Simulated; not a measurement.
**AlH₃O₂Se: a short trajectory**

Aim: follow AlH₃O₂Se for 50 steps at constant energy (300 K) and see how far bonds stretch and how energy moves between motion and potential.

Method: r2SCAN/def2-SVP with D4 dispersion; program: unnamed code, Gaussian basis.

**1. The relaxed structure**

The geometry comes from an earlier relaxation with PBE0-D4 in a triple-zeta def2 set; it is a stationary point, not always the lowest conformer.

SMILES `[OH][Al]([OH])[SeH]`, 7 atoms, charge 0, spin multiplicity 1.

Atoms are counted from 1 here; the program's logs count them from 0.

Bond lengths: O1–Al2 1.685 Å, O1–H5 0.954 Å, Al2–O3 1.684 Å, Al2–Se4 2.319 Å, O3–H6 0.955 Å, Se4–H7 1.469 Å. Angles: Al2–O1–H5 124.4°, O1–Al2–O3 116.9°, O1–Al2–Se4 123.4°, O3–Al2–Se4 119.7°, Al2–O3–H6 124.3°, Al2–Se4–H7 91.8°.

**2. The run**

File in.yaml:

```yaml
crystal:
  periodic: [false, false, false]
  atoms:
    - {symbol: O, position_ang: [-1.189063, 1.089069, 0.514330]}
    - {symbol: Al, position_ang: [0.125701, 0.056282, 0.305666]}
    - {symbol: O, position_ang: [1.194216, -0.087639, 1.599652]}
    - {symbol: Se, position_ang: [0.510006, -1.144160, -1.640428]}
    - {symbol: H, position_ang: [-1.858594, 1.249671, -0.146630]}
    - {symbol: H, position_ang: [1.972710, -0.640120, 1.596462]}
    - {symbol: H, position_ang: [-0.693775, -0.591105, -2.274651]}
basis:
  gaussian: {orbitals: def2-SVP}
hamiltonian: {xc: {name: r2SCAN}, dispersion: d4}
md: {timestep: 0.5 fs, n_steps: 50, ensemble: nve, temperature: 300, initial_velocities: maxwell_boltzmann, seed: 795}
```

Run with:

```sh
dft run in.yaml --threads 2 --pin off --events-out ev --progress --plain --max-ram 4352MiB
```

Standard output, shortened:

```text
Functional definition: r2SCAN
  name "r2SCAN"
  cite "Furness, Kaplan, Ning, Perdew & Sun, J. Phys. Chem. Lett. 11, 8208 (2020) doi:10.1021/acs.jpclett.0c02405"
  cite "Furness, Kaplan, Ning, Perdew & Sun, J. Phys. Chem. Lett. 11, 9248 (2020) doi:10.1021/acs.jpclett.0c03077"
  parent r2scan
[...]
999 factors; their error is unknown
[...]
mean field -76077.49600356 eV, -2795.7964109520 hartree, gradient 9.6e-6 eV, S^2 0.000000; 0 other end points of the search recorded, 0 dependent functions left out
[...]
reference -76077.49601398 eV, -2795.7964113348 hartree; 33, 33 occupied and 60, 60 virtual orbitals, 999 factors
md step     0: t =     0.00 fs  T =   300.0 K  F+E_penalty+E_count = -76077.52841958 eV  E_kin = 0.193890 eV  conserved = -76077.33452958 eV  (28 SCF iters)
[...]
md step    12: t =     6.00 fs  T =   232.7 K  F+E_penalty+E_count = -76077.48376541 eV  E_kin = 0.150425 eV  conserved = -76077.33334000 eV  (31 SCF iters)
[...]
md step    24: t =    12.00 fs  T =   197.3 K  F+E_penalty+E_count = -76077.46154072 eV  E_kin = 0.127542 eV  conserved = -76077.33399848 eV  (31 SCF iters)
[...]
md step    36: t =    18.00 fs  T =   106.2 K  F+E_penalty+E_count = -76077.40179063 eV  E_kin = 0.068625 eV  conserved = -76077.33316540 eV  (31 SCF iters)
[...]
md step    48: t =    24.00 fs  T =    94.8 K  F+E_penalty+E_count = -76077.39448551 eV  E_kin = 0.061237 eV  conserved = -76077.33324804 eV  (31 SCF iters)
[...]
md step    49: t =    24.50 fs  T =   104.4 K  F+E_penalty+E_count = -76077.40105078 eV  E_kin = 0.067477 eV  conserved = -76077.33357369 eV  (31 SCF iters)
[...]
md step    50: t =    25.00 fs  T =   116.8 K  F+E_penalty+E_count = -76077.40939615 eV  E_kin = 0.075511 eV  conserved = -76077.33388506 eV  (28 SCF iters)
Total energy: -76077.40940674 eV, -2795.7932285774 hartree
Atom 0 at    -1.179797     1.098484     0.524956 Å, force     0.010391    -0.027446     0.083753 eV/Å
Atom 1 at     0.088929    -0.003922     0.335344 Å, force     0.306811     0.270586    -0.211676 eV/Å
Atom 2 at     1.242208    -0.015895     1.572156 Å, force    -0.382167     0.084929    -0.169730 eV/Å
Atom 3 at     0.511494    -1.144283    -1.653149 Å, force     1.152070    -0.682970     0.928855 eV/Å
Atom 4 at    -1.723610     1.555093    -0.115590 Å, force    -0.098703    -0.026586    -0.091546 eV/Å
Atom 5 at     1.643866    -0.693033     2.103436 Å, force     0.244416    -0.296326     0.192336 eV/Å
Atom 6 at    -0.541005    -0.510621    -2.342690 Å, force    -1.232817     0.677813    -0.731992 eV/Å
Dipole moment:    -0.212461    -0.085089    -0.049150 e Å
```

Wall time 46 s (2 threads of AMD EPYC 9R45, shared host).

**3. The trajectory**

Every 4 steps, with energies from the start:

```tsv
time (fs)	T (K)	potential (meV)	conserved (meV)	Se4–H7 (Å)
0.0	300	0.0	0.00	1.469
2.0	221	52.3	1.39	1.525
4.0	224	50.1	0.74	1.545
6.0	233	44.7	1.19	1.515
8.0	281	12.2	0.11	1.454
10.0	160	91.9	1.61	1.409
12.0	197	66.9	0.53	1.420
14.0	200	65.4	0.82	1.476
16.0	159	91.7	0.80	1.530
18.0	106	126.6	1.36	1.543
20.0	171	83.6	0.52	1.507
22.0	163	89.0	0.66	1.446
24.0	95	133.9	1.28	1.407
```

Positions (Å) and forces (eV/Å) at 25.0 fs:

```xyz
7

O    -1.180    1.098    0.525    0.010   -0.027    0.084
Al    0.089   -0.004    0.335    0.307    0.271   -0.212
O     1.242   -0.016    1.572   -0.382    0.085   -0.170
Se    0.511   -1.144   -1.653    1.152   -0.683    0.929
H    -1.724    1.555   -0.116   -0.099   -0.027   -0.092
H     1.644   -0.693    2.103    0.244   -0.296    0.192
H    -0.541   -0.511   -2.343   -1.233    0.678   -0.732
```

**4. What came out**

| quantity | value |
| --- | --- |
| length | 50 steps of 0.5 fs |
| temperature, first and last frame | 300, 117 K |
| temperature, second half | mean 153 K, from 95 to 221 K |
| swing of the potential | 134 meV |
| largest change of the conserved energy | 1.73 meV |
| range of Se4–H7 | 1.406 to 1.545 Å |

**Reading.** From 300 K at the start the temperature swings between 95 and 300 K: with 7 atoms it has no steady value yet; starting near a minimum, about half of the kinetic energy flows into the potential. The conserved energy moves by 1.73 meV, 1.3 % of the potential's swing, so the step is short enough for this stretch. Se4–H7 swings most, by 0.14 Å; no bond breaks. A run of 25 fs gives no averages.
